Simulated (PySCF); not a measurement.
**LiI (Lithium Iodide) at revPBE/def2-TZVPPD (core potential)**

Aim: the energy change on altering one bond length of LiI (Lithium Iodide) at revPBE/def2-TZVPPD (core potential), from 2 runs. The job is set up through a Python script.

The results are computed with PySCF 2.14.0.

2 further runs of the same task are left out: 2 set aside as unsound or not needed. Runs told in other sessions of the task aren't counted.

**1. Starting point**

LiI has 2 atoms, charge 0, and is taken as a singlet. SMILES: `[Li][I]`. The bond length is the measured one.

Bond lengths: Li1–I2 2.392 Å.

**2. The energy at revPBE/def2-TZVPPD (core potential)**

Contents of run.py:

```python
from pyscf import gto, dft

mol = gto.M(
    atom='''
Li     0.000000     0.000000     0.000000
I      0.000000     0.000000     4.520081
''',
    basis='def2-tzvppd',
    charge=0,
    spin=0,
    max_memory=1860,
    unit='bohr',
    ecp={'I': 'def2-svp'},
    verbose=4,
)

ks = dft.RKS(mol, xc='revpbe')
ks.grids.level = 5
ks.conv_tol = 1e-10
ks.kernel()
if not ks.converged:
    ks = ks.newton().run(ks.mo_coeff, ks.mo_occ)

e_final = ks.e_tot
print('E(%s) = %.9f' % ('REVPBE', e_final))
```

Command:

```bash
OMP_NUM_THREADS=1 python run.py
```

Standard output:

```text
PySCF version 2.14.0

[INPUT] num. atoms = 2
[INPUT] num. electrons = 28
[INPUT] charge = 0
[INPUT] spin (= nelec alpha-beta = 2S) = 0
[INPUT] symmetry False subgroup None
[INPUT] Mole.unit = bohr
[INPUT] Symbol           X                Y                Z      unit          X                Y                Z       unit  Magmom
[INPUT]  1 Li     0.000000000000   0.000000000000   0.000000000000 AA    0.000000000000   0.000000000000   0.000000000000 Bohr   0.0
[INPUT]  2 I      0.000000000000   0.000000000000   2.391923856712 AA    0.000000000000   0.000000000000   4.520081000000 Bohr   0.0

nuclear repulsion = 16.5926230083045
number of shells = 29
number of NR pGTOs = 132
number of NR cGTOs = 81
basis = def2-tzvppd
ecp = {'I': 'def2-svp'}

******** <class 'pyscf.dft.rks.RKS'> ********
method = RKS
initial guess = minao
damping factor = 0
level_shift factor = 0
DIIS = <class 'pyscf.scf.diis.CDIIS'>
diis_start_cycle = 1
diis_space = 8
diis_damp = 0
SCF conv_tol = 1e-10
SCF conv_tol_grad = None
SCF max_cycles = 50
direct_scf = True
direct_scf_tol = 1e-13
XC library pyscf.dft.libxc version 7.0.0
    S. Lehtola, C. Steigemann, M. J.T. Oliveira, and M. A.L. Marques.,  SoftwareX 7, 1–5 (2018)
XC functionals = revpbe
    Y. Zhang and W. Yang.,  Phys. Rev. Lett. 80, 890 (1998)
    J. P. Perdew, K. Burke, and M. Ernzerhof.,  Phys. Rev. Lett. 77, 3865 (1996)
    J. P. Perdew, K. Burke, and M. Ernzerhof.,  Phys. Rev. Lett. 78, 1396 (1997)
radial grids:
    Treutler-Ahlrichs [JCP 102, 346 (1995); DOI:10.1063/1.469408] (M4) radial grids

becke partition: Becke, JCP 88, 2547 (1988); DOI:10.1063/1.454033
pruning grids: <function nwchem_prune>
grids dens level: 5
symmetrized grids: False
atomic radii adjust function: <function treutler_atomic_radii_adjust>
small_rho_cutoff = 0
Set gradient conv threshold to 1e-05
Initial guess from minao.
tot grids = 88400
init E= -263.301312918197
  HOMO = -1.07920188046896  LUMO = -0.477701491825484  gap/eV = 16.36766
cycle= 1 E= -303.281811903807  delta_E=  -40  |g|= 3.67  |ddm|= 19.1
  HOMO = -0.0168677326164923  LUMO = 0.0238131950108773  gap/eV = 1.10698
cycle= 2 E= -298.620271613552  delta_E= 4.66  |g|= 4.92  |ddm|= 9.79
  HOMO = -0.486413281146883  LUMO = -0.128181747703812  gap/eV = 9.74798
cycle= 3 E= -305.128860363963  delta_E= -6.51  |g|= 0.76  |ddm|= 5.83
  HOMO = -0.16076433232556  LUMO = -0.079759327640013  gap/eV = 2.20426
cycle= 4 E= -305.127955128477  delta_E= 0.000905  |g|= 0.952  |ddm|= 2.06
  HOMO = -0.162755826309018  LUMO = -0.0693565811912036  gap/eV = 2.54152
cycle= 5 E= -305.331323641033  delta_E= -0.203  |g|= 0.148  |ddm|= 0.765
  HOMO = -0.198628990950275  LUMO = -0.077288616764795  gap/eV = 3.30184
cycle= 6 E= -305.339002136976  delta_E= -0.00768  |g|= 0.0301  |ddm|= 0.311
  HOMO = -0.192632776048305  LUMO = -0.0780937110775977  gap/eV = 3.11677
cycle= 7 E= -305.339253238803  delta_E= -0.000251  |g|= 0.00514  |ddm|= 0.0577
  HOMO = -0.192811507054698  LUMO = -0.0774144289289351  gap/eV = 3.14011
cycle= 8 E= -305.339265002166  delta_E= -1.18e-05  |g|= 0.00145  |ddm|= 0.00909
  HOMO = -0.192953388370854  LUMO = -0.0774795580836702  gap/eV = 3.14220
cycle= 9 E= -305.339265598919  delta_E= -5.97e-07  |g|= 5.56e-05  |ddm|= 0.00185
  HOMO = -0.192945619671503  LUMO = -0.0774815474640675  gap/eV = 3.14194
cycle= 10 E= -305.339265599949  delta_E= -1.03e-09  |g|= 1.5e-05  |ddm|= 0.000132
  HOMO = -0.192945635905013  LUMO = -0.077482607620734  gap/eV = 3.14191
cycle= 11 E= -305.339265600031  delta_E= -8.21e-11  |g|= 8.45e-07  |ddm|= 1.83e-05
  HOMO = -0.192945254892034  LUMO = -0.0774825775858305  gap/eV = 3.14190
Extra cycle  E= -305.339265600031  delta_E= -1.14e-13  |g|= 1.09e-06  |ddm|= 3.64e-06
converged SCF energy = -305.339265600031
E(REVPBE) = -305.339265600
```

Run time: 5.7 s. Hardware: 1 thread of Arm Neoverse V1, shared host; peak memory 0.37 GiB.

**3. The distorted shape, same level**

Contents of job.py:

```python
from pyscf import gto, dft

mol = gto.M(
    atom=[
    ('Li', (0.000000, 0.000000, -1.913576)),
    ('I', (0.000000, 0.000000, 2.391924)),
],
    ecp={'I': 'def2-svp'},
    max_memory=1860,
    basis='def2-tzvppd',
    verbose=3,
    spin=0,
    charge=0,
)

calc0 = dft.RKS(mol)
calc0.xc = 'revpbe'
calc0.grids.level = 5
calc0.conv_tol = 1e-10
calc0.kernel()
if not calc0.converged:
    calc0 = calc0.newton().run(calc0.mo_coeff, calc0.mo_occ)

e_tot = calc0.e_tot
print('E(%s) = %.9f' % ('REVPBE', e_tot))
```

Command:

```bash
OMP_NUM_THREADS=1 python job.py
```

Standard output:

```text
converged SCF energy = -305.264695634529
E(REVPBE) = -305.264695635
```

It took 8.1 s on 1 thread of Arm Neoverse V1, shared host; peak memory 0.37 GiB.

**4. Outcome**

Level: revPBE/def2-TZVPPD (core potential).

| quantity | value |
| --- | --- |
| first shape: total energy | -305.33927 Eh |
| first shape: dipole moment | 7.07 D |
| first shape: HOMO energy | -5.25 eV |
| first shape: LUMO energy | -2.11 eV |
| first shape: HOMO–LUMO gap | 3.14 eV |
| distorted shape: total energy | -305.26470 Eh |
| distorted shape: dipole moment | 13.53 D |
| distorted shape: HOMO energy | -4.16 eV |
| distorted shape: LUMO energy | -3.81 eV |
| distorted shape: HOMO–LUMO gap | 0.35 eV |
| energy change with the Li1–I2 bond stretched from 2.392 to 4.306 Å | 2.029 eV |

What this shows: With the Li1–I2 bond stretched from 2.392 to 4.306 Å the energy rises by 2.03 eV (47 kcal/mol). The first shape isn't relaxed at this level, so the change isn't measured from a minimum. A restricted reference can't describe the breaking bond well at this length.
